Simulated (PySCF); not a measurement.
# From one method to the next for NaBr, part 3 of 4

PySCF 2.14.0; each run moves one setting of the base script, with the edits that it forces. Earlier steps stand in the parts before.

## 5. Geometry optimisation

Run 3 changes step after the SCF: analyze → optimize.

The input, input.py:

```python
from pyscf import gto, dft
from pyscf.geomopt.geometric_solver import optimize

mol = gto.M(
    atom='Na 0 0 0; Br 0 0 2.502',
    basis='crenbl',
    ecp={'Na': 'crenbl', 'Br': 'crenbl'},
    charge=0,
    spin=0,
    verbose=4,
)
mf = dft.RKS(mol, xc='o3lyp')
mf.kernel()
g = mf.nuc_grad_method()
g.grid_response = True
mol_eq = optimize(g.as_scanner(), maxsteps=30)
print('optimised geometry (angstrom)')
print(mol_eq.tostring('raw'))
print('orbital energies (hartree):', mf.mo_energy[..., max(0, mol.nelec[1]-3):mol.nelec[0]+3].round(4))
```

Run with:

```console
OMP_NUM_THREADS=1 python input.py
```

Log:

```text
[... 51 set-up lines left out, the same as in an earlier log ...]
init E= -184.457468576516
  HOMO = -0.427680653432129  LUMO = -0.123253534848065  gap/eV = 8.28388
cycle= 1 E= -204.197141704738  delta_E= -19.7  |g|= 0.623  |ddm|= 4.69
  HOMO = -0.0791948156127494  LUMO = -0.0557813153585327  gap/eV = 0.63711
cycle= 2 E= -204.051515066036  delta_E= 0.146  |g|= 0.65  |ddm|= 1.98
  HOMO = -0.242147310870186  LUMO = -0.06685051938419  gap/eV = 4.77007
cycle= 3 E= -204.26563294844  delta_E= -0.214  |g|=  0.2  |ddm|= 1.64
  HOMO = -0.194731940907567  LUMO = -0.0758828849436761  gap/eV = 3.23405
cycle= 4 E= -204.277986949549  delta_E= -0.0124  |g|= 0.0291  |ddm|= 0.289
  HOMO = -0.184815588525532  LUMO = -0.0798996232375813  gap/eV = 2.85491
cycle= 5 E= -204.278360641098  delta_E= -0.000374  |g|= 0.0062  |ddm|= 0.0791
  HOMO = -0.185278824536511  LUMO = -0.0785483865736376  gap/eV = 2.90428
cycle= 6 E= -204.278374449173  delta_E= -1.38e-05  |g|= 0.00163  |ddm|= 0.0164
  HOMO = -0.185426912455191  LUMO = -0.0784196650474329  gap/eV = 2.91182
cycle= 7 E= -204.278374860631  delta_E= -4.11e-07  |g|= 0.000205  |ddm|= 0.00236
  HOMO = -0.185453242438007  LUMO = -0.0784787406049441  gap/eV = 2.91092
cycle= 8 E= -204.278374866282  delta_E= -5.65e-09  |g|= 1.78e-05  |ddm|= 0.000208
  HOMO = -0.185453022342012  LUMO = -0.0784857575034863  gap/eV = 2.91073
cycle= 9 E= -204.27837486634  delta_E= -5.85e-11  |g|= 3.8e-06  |ddm|= 3.78e-05
  HOMO = -0.185455274866782  LUMO = -0.0784853516320845  gap/eV = 2.91080
Extra cycle  E= -204.278374866338  delta_E= 2.25e-12  |g|= 4.8e-06  |ddm|= 2.18e-05
converged SCF energy = -204.278374866338
Create scanner for <class 'pyscf.grad.rks.Gradients'>
Create scanner for <class 'pyscf.dft.rks.RKS'>
input.py

Current date and time:

#|     Arguments passed to driver run_optimizer():      |#
logIni                    <dir>
maxiter                   30
----------------------------------------------------------
Custom engine selected.
Bonds will be generated from interatomic distances less than 1.20 times sum of covalent radii
Creating artificial bond to isolated atom: 1-2
Creating artificial bond to isolated atom: 2-1
6 internal coordinates being used (instead of 6 Cartesians)
Internal coordinate system (atoms numbered from 1):
Distance 1-2
Translation-X 1-2
Translation-Y 1-2
Translation-Z 1-2
Rotation-A 1-2
Rotation-B 1-2
Rotation-C 1-2
> ===== Optimization Info: ====
> Job type: Energy minimization
> Maximum number of optimization cycles: 30
> Initial / maximum trust radius (Angstrom): 0.100 / 0.300
> Convergence Criteria:
> Will converge when all 5 criteria are reached:
>  |Delta-E| < 1.00e-06
>  RMS-Grad  < 3.00e-04
>  Max-Grad  < 4.50e-04
>  RMS-Disp  < 1.20e-03
>  Max-Disp  < 1.80e-03
> === End Optimization Info ===

Geometry optimization cycle 1
Cartesian coordinates (Angstrom)
 Atom        New coordinates             dX        dY        dZ
  Na   0.000000   0.000000   0.000000    0.000000  0.000000  0.000000
  Br   0.000000   0.000000   2.502000    0.000000  0.000000  0.000000

WARN: Mole.unit (angstrom) is changed to Bohr

New geometry
   1 Na     0.000000000000   0.000000000000   0.000000000000 AA    0.000000000000   0.000000000000   0.000000000000 Bohr
   2 Br     0.000000000000   0.000000000000   2.502000000000 AA    0.000000000000   0.000000000000   4.728094763662 Bohr

******** <class 'pyscf.scf.hf.RKS_Scanner'> ********
method = RKS_Scanner
initial guess = minao
damping factor = 0
level_shift factor = 0
DIIS = <class 'pyscf.scf.diis.CDIIS'>
diis_start_cycle = 1
diis_space = 8
diis_damp = 0
SCF conv_tol = 1e-09
SCF conv_tol_grad = None
SCF max_cycles = 50
direct_scf = True
direct_scf_tol = 1e-13
XC library pyscf.dft.libxc version 7.0.0
    S. Lehtola, C. Steigemann, M. J.T. Oliveira, and M. A.L. Marques.,  SoftwareX 7, 1–5 (2018)
XC functionals = o3lyp
    W.-M. Hoe, A. J. Cohen, and N. C. Handy.,  Chem. Phys. Lett. 341, 319–328 (2001)
    A. J. Cohen and N. C. Handy.,  Mol. Phys. 99, 607 (2001)
radial grids:
    Treutler-Ahlrichs [JCP 102, 346 (1995); DOI:10.1063/1.469408] (M4) radial grids

becke partition: Becke, JCP 88, 2547 (1988); DOI:10.1063/1.454033
pruning grids: <function nwchem_prune>
grids dens level: 3
symmetrized grids: False
atomic radii adjust function: <function treutler_atomic_radii_adjust>
small_rho_cutoff = 0
Set gradient conv threshold to 3.16228e-05
tot grids = 38528
init E= -204.278374866338
  HOMO = -0.185452837027391  LUMO = -0.0784857504809255  gap/eV = 2.91072
cycle= 1 E= -204.278374866335  delta_E= 3.13e-12  |g|= 5.84e-06  |ddm|= 2.06e-05
  HOMO = -0.185455714285003  LUMO = -0.0784854149732301  gap/eV = 2.91081
Extra cycle  E= -204.27837486633  delta_E= 4.8e-12  |g|= 6.94e-06  |ddm|= 2.39e-05
converged SCF energy = -204.27837486633

******** <class 'pyscf.grad.rhf.Gradients_Scanner'> for <class 'pyscf.scf.hf.RKS_Scanner'> ********
unit = Eh/Bohr
grid_response = True
--------------- RKS_Scanner gradients ---------------
         x                y                z
0 Na    -0.0000000000     0.0000000000     0.0106928991
1 Br     0.0000000000    -0.0000000000    -0.0106928991
----------------------------------------------
cycle 1: E = -204.278374866  dE = -204.278  norm(grad) = 0.015122
Step    0 : Gradient = 1.069e-02/1.069e-02 (rms/max) Energy = -204.2783748663
Hessian Eigenvalues: 5.00000e-02 5.00000e-02 5.00000e-02 ... 5.00000e-02 5.00000e-02 1.00000e-01

Geometry optimization cycle 2
Cartesian coordinates (Angstrom)
 Atom        New coordinates             dX        dY        dZ
  Na   0.000000  -0.000000  -0.028292    0.000000 -0.000000 -0.028292
  Br  -0.000000   0.000000   2.530292   -0.000000  0.000000  0.028292
New geometry
   1 Na     0.000000000000  -0.000000000000  -0.028292192607 AA    0.000000000000  -0.000000000000  -0.053464495492 Bohr
   2 Br    -0.000000000000   0.000000000000   2.530292192607 AA   -0.000000000000   0.000000000000   4.781559259153 Bohr

******** <class 'pyscf.scf.hf.RKS_Scanner'> ********
method = RKS_Scanner
initial guess = minao
damping factor = 0
level_shift factor = 0
DIIS = <class 'pyscf.scf.diis.CDIIS'>
diis_start_cycle = 1
diis_space = 8
diis_damp = 0
SCF conv_tol = 1e-09
SCF conv_tol_grad = None
SCF max_cycles = 50
direct_scf = True
direct_scf_tol = 1e-13
XC library pyscf.dft.libxc version 7.0.0
    S. Lehtola, C. Steigemann, M. J.T. Oliveira, and M. A.L. Marques.,  SoftwareX 7, 1–5 (2018)
XC functionals = o3lyp
    W.-M. Hoe, A. J. Cohen, and N. C. Handy.,  Chem. Phys. Lett. 341, 319–328 (2001)
    A. J. Cohen and N. C. Handy.,  Mol. Phys. 99, 607 (2001)
radial grids:
    Treutler-Ahlrichs [JCP 102, 346 (1995); DOI:10.1063/1.469408] (M4) radial grids

becke partition: Becke, JCP 88, 2547 (1988); DOI:10.1063/1.454033
pruning grids: <function nwchem_prune>
grids dens level: 3
symmetrized grids: False
atomic radii adjust function: <function treutler_atomic_radii_adjust>
small_rho_cutoff = 0
Set gradient conv threshold to 3.16228e-05
tot grids = 38528
init E= -204.278022183508
  HOMO = -0.182965224007235  LUMO = -0.0806538704775752  gap/eV = 2.78403
cycle= 1 E= -204.279153720995  delta_E= -0.00113  |g|= 0.00655  |ddm|= 0.0322
  HOMO = -0.185238707031143  LUMO = -0.0795520368032898  gap/eV = 2.87588
cycle= 2 E= -204.279150349773  delta_E= 3.37e-06  |g|= 0.00679  |ddm|= 0.027
  HOMO = -0.183553586412305  LUMO = -0.0797801570609136  gap/eV = 2.82382
cycle= 3 E= -204.279169109152  delta_E= -1.88e-05  |g|= 0.00092  |ddm|= 0.0142
  HOMO = -0.183680376805455  LUMO = -0.0797972355410397  gap/eV = 2.82680
cycle= 4 E= -204.279169240676  delta_E= -1.32e-07  |g|= 0.000119  |ddm|= 0.000941
  HOMO = -0.183675085581886  LUMO = -0.07980957512423  gap/eV = 2.82632
cycle= 5 E= -204.279169242663  delta_E= -1.99e-09  |g|= 2.27e-05  |ddm|= 0.000145
  HOMO = -0.183678434283074  LUMO = -0.0798094274438501  gap/eV = 2.82642
cycle= 6 E= -204.279169242734  delta_E= -7.09e-11  |g|= 4.18e-06  |ddm|= 2.85e-05
  HOMO = -0.183677156682897  LUMO = -0.0798095796893632  gap/eV = 2.82638
Extra cycle  E= -204.279169242733  delta_E= 8.81e-13  |g|= 3.11e-06  |ddm|= 1e-05
converged SCF energy = -204.279169242733

******** <class 'pyscf.grad.rhf.Gradients_Scanner'> for <class 'pyscf.scf.hf.RKS_Scanner'> ********
unit = Eh/Bohr
grid_response = True
--------------- RKS_Scanner gradients ---------------
         x                y                z
0 Na    -0.0000000000    -0.0000000000     0.0043479953
1 Br     0.0000000000     0.0000000000    -0.0043479953
----------------------------------------------
cycle 2: E = -204.279169243  dE = -0.000794376  norm(grad) = 0.00614899
Step    1 : Displace = 2.829e-02/2.829e-02 (rms/max) Trust = 1.000e-01 (=) Grad = 4.348e-03/4.348e-03 (rms/max) E (change) = -204.2791692427 (-7.944e-04) Quality = 1.390
Hessian Eigenvalues: 5.00000e-02 5.00000e-02 5.00000e-02 ... 5.00000e-02 5.00000e-02 5.93375e-02

Geometry optimization cycle 3
Cartesian coordinates (Angstrom)
 Atom        New coordinates             dX        dY        dZ
  Na   0.000000   0.000000  -0.047680    0.000000  0.000000 -0.019388
  Br  -0.000000  -0.000000   2.549680   -0.000000 -0.000000  0.019388
New geometry
   1 Na     0.000000000000   0.000000000000  -0.047680086435 AA    0.000000000000   0.000000000000  -0.090102304958 Bohr
   2 Br    -0.000000000000  -0.000000000000   2.549680086435 AA   -0.000000000000  -0.000000000000   4.818197068620 Bohr

******** <class 'pyscf.scf.hf.RKS_Scanner'> ********
method = RKS_Scanner
initial guess = minao
damping factor = 0
level_shift factor = 0
DIIS = <class 'pyscf.scf.diis.CDIIS'>
diis_start_cycle = 1
diis_space = 8
diis_damp = 0
SCF conv_tol = 1e-09
SCF conv_tol_grad = None
SCF max_cycles = 50
direct_scf = True
direct_scf_tol = 1e-13
XC library pyscf.dft.libxc version 7.0.0
    S. Lehtola, C. Steigemann, M. J.T. Oliveira, and M. A.L. Marques.,  SoftwareX 7, 1–5 (2018)
XC functionals = o3lyp
    W.-M. Hoe, A. J. Cohen, and N. C. Handy.,  Chem. Phys. Lett. 341, 319–328 (2001)
    A. J. Cohen and N. C. Handy.,  Mol. Phys. 99, 607 (2001)
radial grids:
    Treutler-Ahlrichs [JCP 102, 346 (1995); DOI:10.1063/1.469408] (M4) radial grids

becke partition: Becke, JCP 88, 2547 (1988); DOI:10.1063/1.454033
pruning grids: <function nwchem_prune>
grids dens level: 3
symmetrized grids: False
atomic radii adjust function: <function treutler_atomic_radii_adjust>
small_rho_cutoff = 0
Set gradient conv threshold to 3.16228e-05
tot grids = 38528
init E= -204.27842441362
  HOMO = -0.182218597691855  LUMO = -0.081417880320763  gap/eV = 2.74293
cycle= 1 E= -204.279343841674  delta_E= -0.000919  |g|= 0.00413  |ddm|= 0.0207
  HOMO = -0.183492253592467  LUMO = -0.08054530761894  gap/eV = 2.80133
cycle= 2 E= -204.279342211797  delta_E= 1.63e-06  |g|= 0.00431  |ddm|= 0.0175
  HOMO = -0.182411366794134  LUMO = -0.0807039681732764  gap/eV = 2.76760
cycle= 3 E= -204.279350086766  delta_E= -7.87e-06  |g|= 0.000627  |ddm|= 0.00926
  HOMO = -0.182504513058137  LUMO = -0.0807170475412189  gap/eV = 2.76978
cycle= 4 E= -204.27935015613  delta_E= -6.94e-08  |g|= 8.38e-05  |ddm|= 0.000683
  HOMO = -0.182503725342352  LUMO = -0.0807249401232197  gap/eV = 2.76954
cycle= 5 E= -204.279350156912  delta_E= -7.83e-10  |g|= 1.49e-05  |ddm|= 8e-05
  HOMO = -0.182507239273576  LUMO = -0.080724745246846  gap/eV = 2.76964
Extra cycle  E= -204.279350156909  delta_E= 3.35e-12  |g|= 1.34e-05  |ddm|= 2.99e-05
converged SCF energy = -204.279350156909

******** <class 'pyscf.grad.rhf.Gradients_Scanner'> for <class 'pyscf.scf.hf.RKS_Scanner'> ********
unit = Eh/Bohr
grid_response = True
--------------- RKS_Scanner gradients ---------------
         x                y                z
0 Na    -0.0000000000    -0.0000000000     0.0006485902
1 Br     0.0000000000     0.0000000000    -0.0006485902
----------------------------------------------
cycle 3: E = -204.279350157  dE = -0.000180914  norm(grad) = 0.000917245
Step    2 : Displace = 1.939e-02/1.939e-02 (rms/max) Trust = 1.414e-01 (+) Grad = 6.486e-04/6.486e-04 (rms/max) E (change) = -204.2793501569 (-1.809e-04) Quality = 1.136
Hessian Eigenvalues: 5.00000e-02 5.00000e-02 5.00000e-02 ... 5.00000e-02 5.00000e-02 5.04862e-02

Geometry optimization cycle 4
Cartesian coordinates (Angstrom)
 Atom        New coordinates             dX        dY        dZ
  Na   0.000000   0.000000  -0.051079    0.000000  0.000000 -0.003399
  Br  -0.000000  -0.000000   2.553079   -0.000000 -0.000000  0.003399
New geometry
   1 Na     0.000000000000   0.000000000000  -0.051079226853 AA    0.000000000000   0.000000000000  -0.096525749407 Bohr
   2 Br    -0.000000000000  -0.000000000000   2.553079226853 AA   -0.000000000000  -0.000000000000   4.824620513069 Bohr

******** <class 'pyscf.scf.hf.RKS_Scanner'> ********
method = RKS_Scanner
initial guess = minao
damping factor = 0
level_shift factor = 0
DIIS = <class 'pyscf.scf.diis.CDIIS'>
diis_start_cycle = 1
diis_space = 8
diis_damp = 0
SCF conv_tol = 1e-09
SCF conv_tol_grad = None
SCF max_cycles = 50
direct_scf = True
direct_scf_tol = 1e-13
XC library pyscf.dft.libxc version 7.0.0
    S. Lehtola, C. Steigemann, M. J.T. Oliveira, and M. A.L. Marques.,  SoftwareX 7, 1–5 (2018)
XC functionals = o3lyp
    W.-M. Hoe, A. J. Cohen, and N. C. Handy.,  Chem. Phys. Lett. 341, 319–328 (2001)
    A. J. Cohen and N. C. Handy.,  Mol. Phys. 99, 607 (2001)
radial grids:
    Treutler-Ahlrichs [JCP 102, 346 (1995); DOI:10.1063/1.469408] (M4) radial grids

becke partition: Becke, JCP 88, 2547 (1988); DOI:10.1063/1.454033
pruning grids: <function nwchem_prune>
grids dens level: 3
symmetrized grids: False
atomic radii adjust function: <function treutler_atomic_radii_adjust>
small_rho_cutoff = 0
Set gradient conv threshold to 3.16228e-05
tot grids = 38528
init E= -204.279170702338
  HOMO = -0.182268876467346  LUMO = -0.0810185890876802  gap/eV = 2.75516
cycle= 1 E= -204.279354626901  delta_E= -0.000184  |g|= 0.000695  |ddm|= 0.00353
  HOMO = -0.18247032075032  LUMO = -0.0808547409341189  gap/eV = 2.76510
cycle= 2 E= -204.279354577302  delta_E= 4.96e-08  |g|= 0.000729  |ddm|= 0.00299
  HOMO = -0.182286787275741  LUMO = -0.0808826265703457  gap/eV = 2.75935
cycle= 3 E= -204.279354806997  delta_E= -2.3e-07  |g|= 0.000108  |ddm|= 0.00159
  HOMO = -0.182303150796242  LUMO = -0.0808851246638436  gap/eV = 2.75973
cycle= 4 E= -204.279354809144  delta_E= -2.15e-09  |g|= 1.46e-05  |ddm|= 0.000119
  HOMO = -0.182303397391949  LUMO = -0.0808863911803899  gap/eV = 2.75970
cycle= 5 E= -204.279354809165  delta_E= -2.03e-11  |g|= 2.55e-06  |ddm|= 1.12e-05
  HOMO = -0.182303977438903  LUMO = -0.0808863747057411  gap/eV = 2.75971
Extra cycle  E= -204.279354809165  delta_E=    0  |g|= 2.27e-06  |ddm|= 4.84e-06
converged SCF energy = -204.279354809165

******** <class 'pyscf.grad.rhf.Gradients_Scanner'> for <class 'pyscf.scf.hf.RKS_Scanner'> ********
unit = Eh/Bohr
grid_response = True
--------------- RKS_Scanner gradients ---------------
         x                y                z
0 Na     0.0000000000    -0.0000000000     0.0000485324
1 Br    -0.0000000000     0.0000000000    -0.0000485324
----------------------------------------------
cycle 4: E = -204.279354809  dE = -4.65226e-06  norm(grad) = 6.86352e-05
Step    3 : Displace = 3.399e-03/3.399e-03 (rms/max) Trust = 2.000e-01 (+) Grad = 4.853e-05/4.853e-05 (rms/max) E (change) = -204.2793548092 (-4.652e-06) Quality = 1.117
Hessian Eigenvalues: 4.67084e-02 5.00000e-02 5.00000e-02 ... 5.00000e-02 5.00000e-02 5.00000e-02

Geometry optimization cycle 5
Cartesian coordinates (Angstrom)
 Atom        New coordinates             dX        dY        dZ
  Na   0.000000   0.000000  -0.051354   -0.000000  0.000000 -0.000275
  Br  -0.000000  -0.000000   2.553354    0.000000 -0.000000  0.000275
New geometry
   1 Na     0.000000000000   0.000000000000  -0.051354147878 AA    0.000000000000   0.000000000000  -0.097045274851 Bohr
   2 Br    -0.000000000000  -0.000000000000   2.553354147878 AA   -0.000000000000  -0.000000000000   4.825140038512 Bohr

******** <class 'pyscf.scf.hf.RKS_Scanner'> ********
method = RKS_Scanner
initial guess = minao
damping factor = 0
level_shift factor = 0
DIIS = <class 'pyscf.scf.diis.CDIIS'>
diis_start_cycle = 1
diis_space = 8
diis_damp = 0
SCF conv_tol = 1e-09
SCF conv_tol_grad = None
SCF max_cycles = 50
direct_scf = True
direct_scf_tol = 1e-13
XC library pyscf.dft.libxc version 7.0.0
    S. Lehtola, C. Steigemann, M. J.T. Oliveira, and M. A.L. Marques.,  SoftwareX 7, 1–5 (2018)
XC functionals = o3lyp
    W.-M. Hoe, A. J. Cohen, and N. C. Handy.,  Chem. Phys. Lett. 341, 319–328 (2001)
    A. J. Cohen and N. C. Handy.,  Mol. Phys. 99, 607 (2001)
radial grids:
    Treutler-Ahlrichs [JCP 102, 346 (1995); DOI:10.1063/1.469408] (M4) radial grids

becke partition: Becke, JCP 88, 2547 (1988); DOI:10.1063/1.454033
pruning grids: <function nwchem_prune>
grids dens level: 3
symmetrized grids: False
atomic radii adjust function: <function treutler_atomic_radii_adjust>
small_rho_cutoff = 0
Set gradient conv threshold to 3.16228e-05
tot grids = 38528
init E= -204.279339651355
  HOMO = -0.182284681463945  LUMO = -0.0809103429855123  gap/eV = 2.75854
cycle= 1 E= -204.279354848799  delta_E= -1.52e-05  |g|= 5.6e-05  |ddm|= 0.000286
  HOMO = -0.182300992903201  LUMO = -0.0808969015345418  gap/eV = 2.75935
cycle= 2 E= -204.279354848461  delta_E= 3.38e-10  |g|= 5.91e-05  |ddm|= 0.000244
  HOMO = -0.182286099496816  LUMO = -0.0808991752592374  gap/eV = 2.75888
cycle= 3 E= -204.279354849987  delta_E= -1.53e-09  |g|= 8.6e-06  |ddm|= 0.000129
  HOMO = -0.182287378257259  LUMO = -0.0808993891444358  gap/eV = 2.75891
cycle= 4 E= -204.27935485  delta_E= -1.3e-11  |g|= 1.17e-06  |ddm|= 9.21e-06
  HOMO = -0.18228742025044  LUMO = -0.0808995208238548  gap/eV = 2.75891
Extra cycle  E= -204.279354850001  delta_E= -2.27e-13  |g|= 8.99e-07  |ddm|= 1.12e-06
converged SCF energy = -204.279354850001

******** <class 'pyscf.grad.rhf.Gradients_Scanner'> for <class 'pyscf.scf.hf.RKS_Scanner'> ********
unit = Eh/Bohr
grid_response = True
--------------- RKS_Scanner gradients ---------------
         x                y                z
0 Na    -0.0000000000     0.0000000000     0.0000006192
1 Br     0.0000000000    -0.0000000000    -0.0000006192
----------------------------------------------
cycle 5: E = -204.27935485  dE = -4.0836e-08  norm(grad) = 8.75738e-07
Step    4 : Displace = 2.749e-04/2.749e-04 (rms/max) Trust = 2.828e-01 (+) Grad = 6.192e-07/6.192e-07 (rms/max) E (change) = -204.2793548500 (-4.084e-08) Quality = 1.620
Hessian Eigenvalues: 4.67084e-02 5.00000e-02 5.00000e-02 ... 5.00000e-02 5.00000e-02 5.00000e-02
Converged! =D

    #| If this code has benefited your research, please support us by citing: |#
    #| Wang, L.-P.; Song, C.C. (2016) "Geometry optimization made simple with |#
    #| translation and rotation coordinates", J. Chem, Phys. 144, 214108.     |#
    #|                                     |#
optimised geometry (angstrom)
Na          0.00000000        0.00000000       -0.05135415
Br         -0.00000000       -0.00000000        2.55335415
orbital energies (hartree): [-0.2113 -0.1855 -0.1855 -0.0785  0.0652  0.5615]
```

Run time: 9.2 s. Hardware: 1 thread of Arm Neoverse V1, shared host; peak memory 0.3 GiB.

Outcome: at the starting geometry E(SCF) = -204.278375 Eh (no change), 9 cycles, optimised bond 2.605 Å in 5 steps; the optimisation lowers the energy by 0.027 eV.

Step by step:

```csv
step,energy from step 1 (hartree)
1,0.000000
2,-0.000794
3,-0.000975
4,-0.000980
5,-0.000980
```

The bond:

```csv
bond,before (Å),after (Å),change (Å)
Na1–Br2,2.502,2.605,+0.103
```

(Part 3 of 4 ends here.)
